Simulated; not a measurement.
# C2H10N2Sn: one molecule under many settings, part 2 of 2

Gaussian basis; the settings change from run to run. The steps go on from the part before.

## (9) revPBE0/def2-TZVPD

Set apart from the defaults: multiplicity 3, atoms shaken by 0.08 Å, high accuracy.

The input, in.yaml:

```yaml
crystal:
  periodic: [false, false, false]
  atoms:
    - {symbol: C, position_ang: [-2.021573, 0.075938, 0.402818]}
    - {symbol: Sn, position_ang: [0.096037, 0.099022, -0.136291]}
    - {symbol: C, position_ang: [1.260193, -1.530472, 0.576737]}
    - {symbol: N, position_ang: [0.829284, 1.914955, 0.444097]}
    - {symbol: N, position_ang: [0.454725, 0.121816, -2.098674]}
    - {symbol: H, position_ang: [-2.383089, 0.972869, 0.125481]}
    - {symbol: H, position_ang: [-2.260904, 0.104081, 1.542064]}
    - {symbol: H, position_ang: [-2.582550, -0.690712, 0.142414]}
    - {symbol: H, position_ang: [1.050851, -1.566793, 1.782344]}
    - {symbol: H, position_ang: [2.107981, -1.478967, 0.332667]}
    - {symbol: H, position_ang: [0.791259, -2.552556, 0.191231]}
    - {symbol: H, position_ang: [0.630864, 1.951263, 1.525884]}
    - {symbol: H, position_ang: [1.618885, 2.045028, 0.264083]}
    - {symbol: H, position_ang: [0.231393, -0.587013, -2.406451]}
    - {symbol: H, position_ang: [-0.056961, 0.889725, -2.563586]}
basis:
  gaussian: {orbitals: def2-TZVPD}
magnetization: {spin_polarized: true, initial_magnetization: 2}
hamiltonian: {xc: {name: revPBE0}}
accuracy: high
output: {forces: true}
```

Command:

```bash
$ dft run in.yaml --threads 4 --pin off --events-out ev --progress --plain --max-ram 11315MiB
```

The log of the run (excerpt; [...] marks lines left out):

```text
Functional definition: revPBE0
  name "revPBE0"
  cite "Zhang & Yang, Phys. Rev. Lett. 80, 890 (1998) doi:10.1103/PhysRevLett.80.890"
  cite "Adamo & Barone, J. Chem. Phys. 110, 6158 (1999) doi:10.1063/1.478522"
  cite "Perdew, Burke & Ernzerhof, Phys. Rev. Lett. 77, 3865 (1996) doi:10.1103/PhysRevLett.77.3865"
[...]
5114 factors; integrals over basis functions are off by at most 6.3e-9 eV
[...]
mean field -11039.99496710 eV, -405.7123318636 hartree, gradient 1.4e-8 eV, S^2 2.007485; 3 other end points of the search recorded, 0 dependent functions left out
[...]
reference -11039.99497314 eV, -405.7123320855 hartree; 30, 28 occupied and 264, 266 virtual orbitals, 5114 factors
Total energy: -11039.99497314 eV, -405.7123320855 hartree
Atom 0 at    -2.021573     0.075938     0.402818 Å, force     3.216924     0.771632     4.786624 eV/Å
[...]
Atom 5 at    -2.383089     0.972869     0.125481 Å, force    -1.492159     3.106365    -1.580732 eV/Å
Atom 6 at    -2.260904     0.104081     1.542064 Å, force     1.209886    -0.029258    -1.458067 eV/Å
Atom 7 at    -2.582550    -0.690712     0.142414 Å, force    -2.552803    -3.775601    -2.168661 eV/Å
Atom 8 at     1.050851    -1.566793     1.782344 Å, force     0.904877     0.234618    -3.047494 eV/Å
Atom 9 at     2.107981    -1.478967     0.332667 Å, force    12.645076     0.917857    -3.258782 eV/Å
Atom 10 at     0.791259    -2.552556     0.191231 Å, force     0.735915     2.015481     0.431050 eV/Å
Atom 11 at     0.630864     1.951263     1.525884 Å, force     0.281122     0.707001    -0.967213 eV/Å
Atom 12 at     1.618885     2.045028     0.264083 Å, force    16.461478     3.707274    -3.770623 eV/Å
Atom 13 at     0.231393    -0.587013    -2.406451 Å, force    -5.038453   -16.626506    -7.784333 eV/Å
Atom 14 at    -0.056961     0.889725    -2.563586 Å, force     0.517165    -0.729286     0.235906 eV/Å
Dipole moment:    -0.203612    -0.204173    -0.397456 e Å
```

Wall time 63 s (4 threads of Arm Neoverse V2, shared host); peak memory 3.3 GiB.

Largest force 19.037 eV/Å, dipole 2.36 D, ⟨S²⟩ 2.007.

## (10) PBE-QIDH/def2-TZVP

Options: atoms shaken by 0.15 Å, finite nuclei, the search for lower states set to full.

The input, in.yaml:

```yaml
crystal:
  periodic: [false, false, false]
  atoms:
    - {symbol: C, position_ang: [-2.077160, 0.093409, 0.570254]}
    - {symbol: Sn, position_ang: [0.272076, 0.213370, -0.257718]}
    - {symbol: C, position_ang: [1.215783, -1.543030, 0.892924]}
    - {symbol: N, position_ang: [0.691897, 1.735639, 0.694558]}
    - {symbol: N, position_ang: [0.460701, 0.254719, -1.998126]}
    - {symbol: H, position_ang: [-2.682166, 1.066446, -0.154659]}
    - {symbol: H, position_ang: [-1.953894, 0.105346, 1.360066]}
    - {symbol: H, position_ang: [-2.470452, -0.753648, 0.190711]}
    - {symbol: H, position_ang: [1.106267, -1.461088, 1.908044]}
    - {symbol: H, position_ang: [2.120178, -1.357651, 0.227915]}
    - {symbol: H, position_ang: [0.699871, -2.571309, 0.160744]}
    - {symbol: H, position_ang: [0.715429, 2.226040, 1.507606]}
    - {symbol: H, position_ang: [1.807945, 1.799982, 0.153342]}
    - {symbol: H, position_ang: [0.262466, -0.839286, -2.547607]}
    - {symbol: H, position_ang: [-0.159342, 0.635288, -2.551486]}
basis:
  gaussian: {orbitals: def2-TZVP, nuclear_model: gaussian}
hamiltonian: {xc: {name: PBE-QIDH}}
scf: {lower_state_search: full}
output: {forces: true}
```

Same command.

The log of the run (excerpt; [...] marks lines left out):

```text
Functional definition: PBE-QIDH
  name "PBE-QIDH"
  cite "Brémond, Sancho-García, Pérez-Jiménez & Adamo, J. Chem. Phys. 141, 031101 (2014) doi:10.1063/1.4890314"
  cite "Perdew, Burke & Ernzerhof, Phys. Rev. Lett. 77, 3865 (1996) doi:10.1103/PhysRevLett.77.3865"
[...]
1776 factors; integrals over basis functions are off by at most 1.3e-3 eV
[...]
mean field -11017.49982516 eV, -404.8856506448 hartree, gradient 2.4e-6 eV, S^2 0.000000; 0 other end points of the search recorded, 0 dependent functions left out
8 core orbitals not correlated: weight in the atoms' cores, before any rotation towards them, 1.000 or more for the frozen orbitals, at most 0.000 for the correlated occupied ones
reference -11017.49984128 eV, -404.8856512376 hartree; 21, 21 occupied and 205, 205 virtual orbitals, 1776 factors
second order -34.35213650 eV of doubles, -0.00000000 eV of singles
[...]
Atom 5 at    -2.682166     1.066446    -0.154659 Å, force     1.954057    -2.939568     3.164783 eV/Å
Atom 6 at    -1.953894     0.105346     1.360066 Å, force     3.061199     1.354061    24.307682 eV/Å
Atom 7 at    -2.470452    -0.753648     0.190711 Å, force    -1.354172    -2.835444    -1.064607 eV/Å
Atom 8 at     1.106267    -1.461088     1.908044 Å, force     0.163283    -0.115694     2.159433 eV/Å
Atom 9 at     2.120178    -1.357651     0.227915 Å, force    -0.095402    -0.707471     2.242395 eV/Å
Atom 10 at     0.699871    -2.571309     0.160744 Å, force     1.446119     3.094168     3.184499 eV/Å
Atom 11 at     0.715429     2.226040     1.507606 Å, force     0.074734     1.196858     2.576914 eV/Å
Atom 12 at     1.807945     1.799982     0.153342 Å, force    -3.947791     0.818153     2.759447 eV/Å
Atom 13 at     0.262466    -0.839286    -2.547607 Å, force     1.485560     4.018772     2.696277 eV/Å
Atom 14 at    -0.159342     0.635288    -2.551486 Å, force    -3.833050     3.656586    -3.178151 eV/Å
Dipole moment:     0.291891    -0.030209    -0.382021 e Å
```

Run time: 19 s. Hardware: 4 threads of Arm Neoverse V2, shared host; peak memory 0.84 GiB.

Largest force 27.782 eV/Å, dipole 2.31 D.

## (11) All runs side by side

```
               level  charge  multiplicity               geometry  functions  energy (eV)   time
B2GP-PLYP/def2-TZVPD       0             1                relaxed        294   -11038.637   26 s
     revPBE/def2-SVP       0             1                 shaken        132   -11028.979  1.1 s
       PBEsol/STO-3G       0             3                relaxed         57  -167354.479  9.5 s
    B3LYP/def2-TZVPP       0             1  relaxed, point charge        314   -11054.758   31 s
  CAM-B3LYP/def2-SVP       0             1                relaxed        132   -11043.609  2.8 s
  HSE06/x2c-TZVPPall       0             1                 shaken        324  -173279.506  5.5 s
   B97M-V/def2-TZVPD       0             1                 shaken        294   -11041.760   19 s
  revPBE0/def2-TZVPD       0             3                 shaken        294   -11039.995   63 s
  PBE-QIDH/def2-TZVP       0             1                 shaken        234   -11028.951   19 s
```

## (12) Results

What follows sums up all 2 parts.

```
                                         quantity                     value
                                             runs                         9
                                         quickest    revPBE/def2-SVP, 1.1 s
                                          slowest  revPBE0/def2-TZVPD, 63 s
spread of total energies, same state and geometry                    5.0 eV
```

**Reading.** Run time spans a factor of 54, from revPBE/def2-SVP to revPBE0/def2-TZVPD. The jobs differ in tasks and options as well as level. Some of these runs are scalar-relativistic and others not, which shifts the totals of all-electron atoms past neon by several eV an atom and more; core potentials, where a basis has them, take the core out of the total altogether. At the PBE0-D4/def2-TZVP geometry and in the same state, the sound runs without point charges leave forces up to 0.11 eV/Å (B2GP-PLYP/def2-TZVPD), against 27.8 eV/Å where the atoms were moved.
